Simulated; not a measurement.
# MgCuPO4: where the electrons are

For MgCuPO4 at its listed geometry, this session asks how the density differs from that of free atoms, which states sit where, how the functional moves the density, where an added electron goes and where a hole goes.

Program: an electronic-structure code. Level of theory: DFT PBE, scalar-relativistic, plane waves, PAW. These are calculated values, not measurements.

## Step 1: Starting point

Symmetry: I-4, No. 82, tetragonal system. Conventional cell: a = 5.035 Å, b = 5.035 Å, c = 7.127 Å, α = 90.00°, β = 90.00°, γ = 90.00°. Mg (site symmetry -4) has 4 O at 1.98 Å as nearest neighbours. Around Cu (site symmetry -4) lie 4 O at 2.14 Å. P (site symmetry -4) has 4 O at 1.56 Å as nearest neighbours. Around O (site symmetry 1) lie 1 P at 1.56 Å and 1 Mg at 1.98 Å and 1 Cu at 2.14 Å.

Structure file:

```
CELL_PARAMETERS angstrom
-2.51744 2.51744 3.56360
2.51744 -2.51744 3.56360
2.51744 2.51744 -3.56360
ATOMIC_POSITIONS crystal
Mg 0.50000 0.50000 0.00000
Cu 0.00000 0.00000 0.00000
P 0.25000 0.75000 0.50000
O 0.20517 0.67854 0.13904
O 0.93387 0.79483 0.47337
O 0.53949 0.06613 0.86096
O 0.32146 0.46051 0.52663
```

The structure comes from the Materials Project (structure only).

## Step 2: The base run

input.yaml reads:

```yaml
crystal:
  lattice:
    - [-2.517443915, 2.517443915, 3.56360187]
    - [2.517443915, -2.517443915, 3.56360187]
    - [2.517443915, 2.517443915, -3.56360187]
  atoms:
    - { symbol: Mg, position: [0.5, 0.5, 0.0] }
    - { symbol: Cu, position: [0.0, 0.0, 0.0] }
    - { symbol: P, position: [0.25, 0.75, 0.5] }
    - { symbol: O, position: [0.20517001, 0.6785384, 0.13904428] }
    - { symbol: O, position: [0.93387427, 0.79482999, 0.47336839] }
    - { symbol: O, position: [0.53949412, 0.06612573, 0.86095572] }
    - { symbol: O, position: [0.3214616, 0.46050588, 0.52663161] }
basis:
  ecutwfc: 500
  fft_grid_basis: typed
kpoints:
  mp_grid: { grid: [8, 8, 8] }
hamiltonian:
  xc: pbe
  pseudopotentials: { kind: paw }
scf:
  occupations: { method: gaussian, width: 0.05 }
output:
  forces: true
  stress: true
  eigenvalues: true
  bader: true
  write_density: true
  volumetric_format: npy
  elf: true
```

Run with:

```
> dft run input.yaml --threads 2 --pin off --max-ram 4096MiB --backend cpu --events-out ev --progress --plain --runs-dir out
```

What it wrote, shortened:

```text
Warning: RAYON_NUM_THREADS=2 ignored (pool sized by the plan → 2); use --threads N
[...]
Pseudopotentials: kind: paw
Pseudopotential: Mg, paw, valence charge 10, recommended cutoff 420 eV (normal), Mg.paw
Pseudopotential: Cu, paw, valence charge 19, recommended cutoff 420 eV (normal), Cu.paw
Pseudopotential: P, paw, valence charge 5, recommended cutoff 420 eV (normal), P.paw
Pseudopotential: O, paw, valence charge 6, recommended cutoff 420 eV (normal), O.paw
Functional definition: PBE
[...]
Crystal: 7 atoms, lattice volume = 90.338 Å³
Basis set: ecut = 500 eV, 2277 PW (Γ), exchange–correlation on 80×80×80 points (8 copies of the dense FFT grid, shifted against one another)
[...]
  atom   4  O     -0.04243809    -0.02149950     0.06336195
  atom   5  O      0.02149950    -0.04243809    -0.06336195
  atom   6  O      0.04243809     0.02149950     0.06336195
  atom   7  O     -0.02149950     0.04243809    -0.06336195
[...]
--- Stress (GPa, compression-positive) ---
        0.694289       0.000024       0.000000
       -0.000024       0.694289       0.000000
        0.000000       0.000000       2.739125
  P = ⅓ Tr σ = 1.3759 GPa (13.759 kbar)
--- Band table (eV; the first three rows and the last of 78) ---
[...]
--- Bader charges: 7 sites ---
  site symbol  charge [e]  shift [e]
     0     Mg      1.7447     0.0054
     1     Cu      0.7100     0.0011
     2      P      3.7257     0.0070
     3      O     -1.5451     0.0001
     4      O     -1.5451     0.0001
     5      O     -1.5451     0.0001
     6      O     -1.5451     0.0001
  estimated error of the sums over rays = 4.0e-4 e
```

Run time: 2.5 min. Hardware: 2 threads of AMD EPYC (Zen 3), shared host; peak memory 0.57 GiB.

## Step 3: The fields of the base run

Axes a, b and c in the maps are those of this run's conventional cell (a, b, c = 5.035, 5.035, 7.127 Å).

Density in a lattice plane of the grid's cell (edges 5.03 and 7.13 Å, at 0.000 of the third edge), which holds Mg and Cu and P.

Values in e/Å³, 12 rows by 8 columns:
```
 4.90  0.75  0.07  0.02  0.01  0.02  0.07  0.75
 0.15  0.09  0.03  0.01  0.00  0.01  0.03  0.09
 0.04  0.03  0.02  0.01  0.00  0.01  0.02  0.03
 0.05  0.04  0.03  0.01  0.00  0.01  0.03  0.04
 2.34  0.18  0.04  0.02  0.01  0.02  0.04  0.18
31.45  1.80  0.13  0.09  0.05  0.09  0.13  1.80
 2.34  0.27  0.44  0.44  0.26  0.44  0.44  0.27
 0.05  0.12  0.47  0.85  0.57  0.85  0.47  0.12
 0.04  0.07  0.23  0.59  0.03  0.59  0.23  0.07
 0.15  0.12  0.26  0.66  0.57  0.66  0.26  0.12
 4.90  0.75  0.25  0.32  0.26  0.32  0.25  0.75
70.00  3.98  0.13  0.08  0.05  0.08  0.13  3.98
```
Columns run along the first of these edges and rows up along the second, over one cell in 8 and 12 even steps from the bottom left corner. Atoms in the plane (fractional): Mg at (0.00, 0.50), Cu at (0.00, 0.00), P at (0.50, 0.25).

ELF in the same plane.

Values, 12 rows by 8 columns:
```
0.29 0.18 0.07 0.02 0.01 0.02 0.07 0.18
0.14 0.10 0.04 0.01 0.00 0.01 0.04 0.10
0.03 0.02 0.01 0.00 0.00 0.00 0.01 0.02
0.02 0.04 0.04 0.01 0.00 0.01 0.04 0.04
0.36 0.07 0.03 0.01 0.01 0.01 0.03 0.07
0.19 0.29 0.21 0.22 0.04 0.22 0.21 0.29
0.36 0.08 0.71 0.55 0.17 0.55 0.71 0.08
0.02 0.26 0.55 0.69 0.20 0.69 0.55 0.26
0.03 0.04 0.13 0.22 0.06 0.22 0.13 0.04
0.14 0.08 0.28 0.58 0.20 0.58 0.28 0.08
0.29 0.14 0.26 0.41 0.17 0.41 0.26 0.14
0.95 0.25 0.08 0.12 0.04 0.12 0.08 0.25
```
Columns run along the first of these edges and rows up along the second, over one cell in 8 and 12 even steps from the bottom left corner. Atoms in the plane (fractional): Mg at (0.00, 0.50), Cu at (0.00, 0.00), P at (0.50, 0.25).

Both are smooth fields of the valence electrons: close to the nuclei they are not physical.

Outside the cores ELF peaks at 0.88 on the O–Mg line, 0.7 Å from O; 0.86 beside O, off the lines to its neighbours, 0.6 Å from O; 0.86 on the P–O line, 0.7 Å from P.

The reference for the deformation density is the superposition of neutral spherical atoms (taken from a run stopped after its first cycle, not shown).

Deformation density: the crystal less neutral atoms. These are valence pseudo-densities (PAW): inside the atomic spheres they are not the true ones.

Deformation density in a lattice plane of the grid's cell (edges 5.04 and 5.04 Å, at 0.500 of the third edge), which holds P and O.

Ten even steps from '0' (-241.64 × 10⁻³ e/Å³) to '9' (401.48 × 10⁻³ e/Å³):
```
544321112223333333334455
665310001222333333344577
577520001122233333344577
179732111012233333344553
489642220001223333345675
565322321001223333344565
443213554222233333334444
332235898543333333333333
333347887654333333333333
333456413664433333333333
333456635865433333333333
333456755654433333333333
333445554444333333333333
333344444443333333333333
333333333333333333333333
333333333333333333333333
333333333333333333333333
333333333333333333333333
333332233333333333333333
433322222333333333333444
```
Columns run along the first of these edges and rows up along the second, over one cell in 24 and 20 even steps from the bottom left corner. Atoms in the plane (fractional): P at (0.25, 0.75), O at (0.93, 0.79), O at (0.32, 0.46).

> Where does charge go when the atoms form this crystal?

- O–P (1.56 Å): Δρ is +0.41 e/Å³ at the midpoint, with a peak of 0.47 e/Å³ 0.7 Å from O: charge gathers in the bond, as in covalent bonding.
- Mg–O (1.98 Å): Δρ is +0.08 e/Å³ at the midpoint.
- Cu–O (2.14 Å): Δρ is +0.009 e/Å³ at the midpoint, so little bond charge builds up halfway.
- Outside the cores the largest gain is 0.46 e/Å³, at the edge of the O core regions, and the largest loss 0.23 e/Å³, at the edge of the P core regions.
- In all about 0.26 e an atom is rearranged against the free atoms.
- Bader charges: Mg +1.75, Cu +0.71, P +3.73 and O −1.54 e.

## Step 4: Densities by energy window

The windows are set from the levels of the base run, in eV from its Fermi level.

Changes to input.yaml since step 2:

```diff
@@ -23,9 +23,27 @@
   occupations: { method: gaussian, width: 0.05 }
+  n_extra_bands: 7
 output:
   forces: true
-  stress: true
+  stress: false
   eigenvalues: true
-  bader: true
-  write_density: true
+  bader: false
+  write_density: false
   volumetric_format: npy
-  elf: true
+  band_densities:
+    - { e_range: [-1.0, -0.39] }
+    - { e_range: [0.39, 1.0] }
+    - { e_range: [-1.33, -0.37] }
+    - { e_range: [-7.41, -3.9] }
+    - { e_range: [-9.23, -7.89] }
+    - { e_range: [-11.05, -10.62] }
+  dos:
+    e_range: [-30, 8]
+    de: 0.02
+    method: { smearing: { sigma: 0.03, scheme: gaussian } }
+    projected: { site_lists: { Cu: [Cu], Mg: [Mg], O: [O], P: [P] } }
+checkpoint:
+  read: start.run
+  write: ck
+  compress: false
+  write_wavefunctions: false
+  write_every: 100000
```

Run with:

```
> dft run input.yaml --threads 2 --pin off --max-ram 4096MiB --backend cpu --events-out ev --progress --plain --runs-dir out
```

What it wrote, shortened:

```text
Warning: RAYON_NUM_THREADS=2 ignored (pool sized by the plan → 2); use --threads N
scf.n_extra_bands = 7 over 29 filled bands (N_el = 58.0): the run solves 36 bands
[...]
[... 4 set-up lines as earlier in the session ...]
[...]
  e_range: [-1, -0.39]                          4.828125             2.3e-6           0
  e_range: [0.39, 1]                            0.058594             2.9e-4           0
  e_range: [-1.33, -0.37]                      10.000000             2.4e-6           0
  e_range: [-7.41, -3.9]                       16.000000             2.3e-6           0
  e_range: [-9.23, -7.89]                       6.000000             2.1e-6           0
  e_range: [-11.05, -10.62]                     2.000000             1.5e-6           0
```

Wall time 47 s (2 threads of AMD EPYC (Zen 3), shared host); peak memory 0.56 GiB.

```csv
window (eV from the valence-band maximum),what it holds,electrons a cell,main Löwdin character
−10.65 to −10.22 eV,a separate group of bands,2.00,"O 2p (60 %), O 2s (25 %) and P 3s (15 %)"
−8.8 to −7.5 eV,a separate group of bands,6.00,O 2p (75 %) and P 3p (15 %)
−7.0 to −3.5 eV,a separate group of bands,16.00,O 2p (95 %)
−0.9 to 0.0 eV,the whole upper valence band,10.00,Cu 3d (95 %)
−0.6 to 0.0 eV,the top of the valence band,4.83,Cu 3d (90 %)
+0.8 to +1.4 eV,the bottom of the conduction band,0.06,"Cu 4s (40 %), Mg 3s (25 %) and O 2s (25 %)"
```

Density of the top of the valence band, scaled to one electron a cell, in a lattice plane of the grid's cell (edges 5.04 and 5.04 Å, at 0.500 of the third edge), which holds P and O.

Ten even steps from '0' (-0.03 × 10⁻³ per Å³) to '9' (32.14 × 10⁻³ per Å³):
```
000000000000000000000000
210000000000000000000123
410000000000000000001367
200000000000000000001598
200000000000000000001486
100000000000000000000122
000000000000000000000000
000000000000000000000000
000000001100000000000000
000001223310000000000000
000013798520000000000000
000002786310000000000000
000001232100000000000000
000000000000000000000000
000000000000000000000000
000000000000000000000000
000000000000000000000000
000000000000000000000000
000000000000000000000000
000000000000000000000000
```
Columns run along the first of these edges and rows up along the second, over one cell in 24 and 20 even steps from the bottom left corner. Atoms in the plane (fractional): P at (0.25, 0.75), O at (0.93, 0.79), O at (0.32, 0.46).

Löwdin projections on the PAW files' atomic orbitals give Cu 3d (90 %). In space (atomic cells sized by Bader volumes) the density divides as Cu about 90 %, O about 10 %, Mg little and P little. It nearly vanishes midway along O–P contacts. It nearly vanishes midway along Mg–O contacts. The states are tightly held on the atoms.

## Step 5: The same cell with r2SCAN

Changes to input.yaml since step 2:

```diff
@@ -19,3 +19,3 @@
 hamiltonian:
-  xc: pbe
+  xc: r2scan
   pseudopotentials: { kind: paw }
@@ -30,2 +30 @@
   volumetric_format: npy
-  elf: true
```

Run with:

```
> dft run input.yaml --threads 2 --pin off --max-ram 4096MiB --backend cpu --events-out ev --progress --plain --runs-dir out
```

What it wrote:

```text
Warning: RAYON_NUM_THREADS=2 ignored (pool sized by the plan → 2); use --threads N
Engine: dft, x86_64-unknown-linux-gnu
[... 1 set-up line as earlier in the session ...]
Pseudopotential: Mg, paw, valence charge 10, recommended cutoff 500 eV (meta_gga), Mg.paw
Pseudopotential: Cu, paw, valence charge 19, recommended cutoff 500 eV (meta_gga), Cu.paw
Pseudopotential: P, paw, valence charge 5, recommended cutoff 500 eV (meta_gga), P.paw
Pseudopotential: O, paw, valence charge 6, recommended cutoff 500 eV (meta_gga), O.paw
Functional definition: r2SCAN
  parameter k0 = 0.174
  parameter k1 = 0.065
  parameter a1 = 4.9479
  exchange = r2scan_x(k0 = k0, k1 = k1, a1 = a1)
  correlation = r2scan_c
Crystal: 7 atoms, lattice volume = 90.338 Å³
Basis set: ecut = 500 eV, 2277 PW (Γ), exchange–correlation on 160×160×160 points (64 copies of the dense FFT grid, shifted against one another)
Bands: 36, of which v1, the nominal top of the filled ones, is band 29 counted from 1 (28 counted from 0)
Symmetry: 4 space group operations
Space group: I-4 (ITA 82), of the structure as read, at distance tolerance 4.5e-5 Å
k-points: 78 of 512 (time reversal used)
Non-local potential: Mg, projectors of the file, l = 0: 3, l = 1: 2, l = 2: 1
Non-local potential: Cu, projectors of the file, l = 0: 3, l = 1: 2, l = 2: 3, l = 3: 1
Non-local potential: P, projectors of the file, l = 0: 2, l = 1: 2, l = 2: 2
Non-local potential: O, projectors of the file, l = 0: 2, l = 1: 2, l = 2: 1
PAW form: soft (Blöchl's): semilocal exchange-correlation on the pseudo side does not see the compensation charge
PAW frozen core: Mg, regenerated for the run's functional (the file was generated under x = pbe(κ = 0.804, μ = 0.2195149727645171), c = pbe(β = 0.06672455060314922))
PAW frozen core: Cu, regenerated for the run's functional (the file was generated under x = pbe(κ = 0.804, μ = 0.2195149727645171), c = pbe(β = 0.06672455060314922))
PAW frozen core: P, regenerated for the run's functional (the file was generated under x = pbe(κ = 0.804, μ = 0.2195149727645171), c = pbe(β = 0.06672455060314922))
PAW frozen core: O, regenerated for the run's functional (the file was generated under x = pbe(κ = 0.804, μ = 0.2195149727645171), c = pbe(β = 0.06672455060314922))
PAW one-centre angular grid: Mg, 302 points (default); XC on 224 Gauss nodes
PAW one-centre angular grid: Cu, 590 points (default); XC on 160 Gauss nodes
PAW one-centre angular grid: P, 302 points (default); XC on 160 Gauss nodes
PAW one-centre angular grid: O, 302 points (default); XC on 160 Gauss nodes
Initial density: superposition of atomic densities (neutral atoms: chi_scale 0, normalization atom), corrected by the library's trained network
Initial wavefunctions: pseudopotential atomic-orbital guess
Functional: x = r2scan, c = r2scan; τ floored in thin density (d = 2e-4 eV/Å³)
SCF iter   1: F=—  HF=-11595.810550 eV  |F-HF|=—  |Δ(HF+E_count)|=         —  Δρ=2.28e-2  dr2=3.13e-1  dr2_τ=4.50e-1  ethr=1.77e-3  ⟨swp⟩=6.7  Hψ=13825  notcnv=0  defer=67
preconditioner: auto → Resta (q_TF=auto, 2.534 Å⁻¹)  ε∞=4.0  [insulator: Δε(μ)=1.635 eV  Ē_g=14.682 eV  σ=0.050 eV  W_gap=1.00  n_scr=26 (ndim 8)  ℏωp=25.3 eV  f_vac=0.151  D(μ)=0.00/eV (n_scr^D=0)  ε∞_Penn≈4.0]
SCF iter   2: F=—  HF=-11595.918768 eV  |F-HF|=—  |Δ(HF+E_count)|=   1.08e-1  Δρ=1.19e-2  dr2=6.19e-2  dr2_τ=3.12e-3  ethr=5.40e-4  ⟨swp⟩=2.8  Hψ=6271  notcnv=0  defer=161
SCF iter   3: F=—  HF=-11595.890234 eV  |F-HF|=—  |Δ(HF+E_count)|=   2.85e-2  Δρ=5.88e-3  dr2=2.25e-2  dr2_τ=5.39e-4  ethr=1.07e-4  ⟨swp⟩=3.0  Hψ=6318  notcnv=0  defer=110
automatic band count: iteration 3 solves 35 bands in place of 36: the levels show a gap, and the empty bands left out lie too high to hold charge; the band table lists the bands solved (type scf.n_extra_bands for more)
SCF iter   4: F=—  HF=-11595.886269 eV  |F-HF|=—  |Δ(HF+E_count)|=   3.97e-3  Δρ=1.16e-3  dr2=7.78e-4  dr2_τ=7.76e-5  ethr=3.87e-5  ⟨swp⟩=2.7  Hψ=4094  notcnv=0  defer=32
automatic band count: iteration 4 solves 34 bands in place of 35: the levels show a gap, and the empty bands left out lie too high to hold charge; the band table lists the bands solved (type scf.n_extra_bands for more)
SCF iter   5: F=—  HF=-11595.886350 eV  |F-HF|=—  |Δ(HF+E_count)|=   8.16e-5  Δρ=4.29e-4  dr2=8.86e-5  dr2_τ=6.83e-6  ethr=1.34e-6  ⟨swp⟩=3.0  Hψ=4406  notcnv=0  defer=32
SCF iter   6: F=—  HF=-11595.886409 eV  |F-HF|=—  |Δ(HF+E_count)|=   5.91e-5  Δρ=1.34e-4  dr2=7.78e-6  dr2_τ=1.66e-6  ethr=1.53e-7  ⟨swp⟩=2.2  Hψ=4391  notcnv=0  defer=32
SCF iter   7: F=—  HF=-11595.886407 eV  |F-HF|=—  |Δ(HF+E_count)|=   2.11e-6  Δρ=3.85e-5  dr2=1.11e-6  dr2_τ=6.71e-8  ethr=1.34e-8  ⟨swp⟩=2.9  Hψ=4735  notcnv=0  defer=32
SCF iter   8: F=—  HF=-11595.886408 eV  |F-HF|=—  |Δ(HF+E_count)|=   5.01e-7  Δρ=1.31e-5  dr2=1.34e-7  dr2_τ=6.24e-9  ethr=1.91e-9  ⟨swp⟩=2.4  Hψ=4437  notcnv=0  defer=32
SCF iter   9: F=-11595.886408 eV  HF=-11595.886408 eV  |F-HF|=2.84e-10  |Δ(HF+E_count)|=   1.15e-8  Δρ=3.17e-6  dr2=6.55e-9  dr2_τ=3.20e-10  ethr=1.72e-10  ⟨swp⟩=8.9  Hψ=11288  notcnv=0
SCF 1 converged in 9 iterations: F = -11595.886408 eV  dr2 = 6.55e-9
SCF converged after 9 iterations
Free energy (F): -11595.886408 eV
Harris-Foulkes:  -11595.886408 eV  (|F-HF|=2.84e-10)
Internal energy: -11595.886408 eV  (E = F + TS)
E sigma→0 (E₀):  -11595.886408 eV
Fermi energy:    7.667187 eV
--- Per-component energies (eV) ---
  E_band       = -998.425392
  E_kinetic    = 1168.539045
  E_local      = -9204.830865  (includes V_loc(G=0)·N_el)
  E_nonlocal   = 735.715533
  E_hartree    = 3822.621569
  E_xc         = -463.091946
  E_vxc        = -653.454768  (∫ρ·V_xc dr)
  E_paw        = -3213.290483  (= ΣΔE_a)
  E_vpaw       = -732.405432  (= ΣTr[D̂ρ^β])
  E_aug_tail   = 0.004527  (compensation charges beyond the density's cutoff)
  E_vtau       = 42.756250  (kinetic-family band-sum trace: ∫τ·v_τ [+ j·A + Jᵃ·Aᵃ] dr)
  E_ewald      = -4441.007866
  E_core_change = -0.545922  (= ΣΔE_core)
  E_smearing   = -0.000000  (= −TS)
  E_closure    = -0.000000  (closes the sum)
  Σ components = -11595.886408   (vs F -11595.886408, Δ=0.00e0)
--- Forces (eV/Å), atoms counted from 1 ---
  atom   1  Mg     0.00000000    -0.00000000     0.00000000
  atom   2  Cu    -0.00000000     0.00000000     0.00000000
  atom   3  P      0.00000000     0.00000000     0.00000000
  atom   4  O      0.29627145     0.32578838    -0.19285552
  atom   5  O     -0.32578838     0.29627145     0.19285552
  atom   6  O     -0.29627145    -0.32578838    -0.19285552
  atom   7  O      0.32578838    -0.29627145     0.19285552
  max |Σ_I F_I| component: 1.11e-16 eV/Å
--- Stress (GPa, compression-positive) ---
       -4.314772      -0.000014       0.000000
        0.000014      -4.314772       0.000000
        0.000000       0.000000      -1.609080
  P = ⅓ Tr σ = -3.4129 GPa (-34.129 kbar)
--- Band table (eV; the first three rows and the last of 78) ---
  k-point 0: bands = ["-107.0685", "-71.4103", "-63.0619", "-62.9277", "-62.9277", "-36.5625", "-36.5042", "-36.5042", "-17.3438", "-14.7706", "-14.7706", "-14.6073", "-3.9633", "-1.6025", "-1.6025", "-1.1881", "0.4630", "1.4431", "1.7460", "1.7910", "1.7910", "2.0656", "2.8455", "2.8455", "6.3423", "6.4691", "6.5761", "6.5761", "6.8676", "8.2070", "12.6832", "14.6128", "14.6630", "14.6630"]
  k-point 1: bands = ["-107.0685", "-71.4103", "-63.0619", "-62.9277", "-62.9277", "-36.5625", "-36.5042", "-36.5042", "-17.3204", "-14.7917", "-14.7769", "-14.6198", "-3.9223", "-1.6785", "-1.5265", "-1.1674", "0.4990", "1.4626", "1.5760", "1.6906", "1.9129", "1.9976", "2.8694", "2.8820", "6.3281", "6.4705", "6.5545", "6.5758", "6.8861", "8.5746", "12.8944", "14.1494", "14.4092", "14.7082"]
  k-point 2: bands = ["-107.0685", "-71.4103", "-63.0619", "-62.9277", "-62.9277", "-36.5625", "-36.5043", "-36.5042", "-17.2620", "-14.8416", "-14.7912", "-14.6536", "-3.8161", "-1.8434", "-1.3226", "-1.1303", "0.5943", "1.0319", "1.5709", "1.6045", "1.8265", "2.1510", "2.9434", "2.9605", "6.2917", "6.4769", "6.5176", "6.5816", "6.9223", "9.4998", "13.3710", "13.4342", "14.0476", "14.5224"]
  k-point 77: bands = ["-107.0685", "-71.4103", "-63.0619", "-62.9277", "-62.9277", "-36.5627", "-36.5043", "-36.5043", "-17.1373", "-14.8793", "-14.8134", "-14.8134", "-3.6257", "-0.9769", "-0.9769", "-0.8770", "-0.1562", "0.8026", "0.8761", "1.1377", "1.1377", "2.5502", "3.2493", "3.2493", "6.2552", "6.3895", "6.5119", "6.5119", "7.1274", "11.3737", "11.7695", "12.4414", "12.4414", "14.0864"]
--- Bader charges: 7 sites ---
  site symbol  charge [e]  shift [e]
     0     Mg      1.7692     0.0057
     1     Cu      0.7427     0.0013
     2      P      3.8385     0.0071
     3      O     -1.5876     0.0000
     4      O     -1.5876     0.0000
     5      O     -1.5876     0.0000
     6      O     -1.5876     0.0000
  estimated error of the sums over rays = 5.5e-4 e
```

It took 2.9 min on 2 threads of AMD EPYC (Zen 3), shared host; peak memory 0.72 GiB.

Density with r2SCAN less that of the base run, valid outside the PAW spheres.

The difference in a lattice plane of the grid's cell (edges 5.04 and 5.04 Å, at 0.500 of the third edge), which holds P and O.

Ten even steps from '0' (-52.72 × 10⁻³ e/Å³) to '9' (25.51 × 10⁻³ e/Å³):
```
776655555566666666667778
887643344556666666677877
598643333455666666678742
399755543345666666678720
699656654345666666678864
887544554345666666677888
766444555555666666667777
665556898766666666666677
666678999887666666666666
666778633787766666666666
666788401587766666666666
666788754787766666666666
666778988877666666666666
666677777776666666666666
666666666666666666666666
666666666666666666666666
666666666666666666666666
666666666666666666666666
666666666666666666666666
766666666666666666666777
```
Columns run along the first of these edges and rows up along the second, over one cell in 24 and 20 even steps from the bottom left corner. Atoms in the plane (fractional): P at (0.25, 0.75), O at (0.93, 0.79), O at (0.32, 0.46).

> What differs between the two levels of theory?

r2SCAN has more density at the edge of the O core regions (up to 0.03 e/Å³) and less at the edge of the P core regions (by 0.02 e/Å³). Bader charges are Mg +1.75, Cu +0.71, P +3.73 and O −1.54 e with PBE and Mg +1.77, Cu +0.74, P +3.84 and O −1.59 e with r2SCAN. The gap on the mesh is 0.80 eV with PBE and 1.08 eV with r2SCAN.

[end of part 1 of 2]
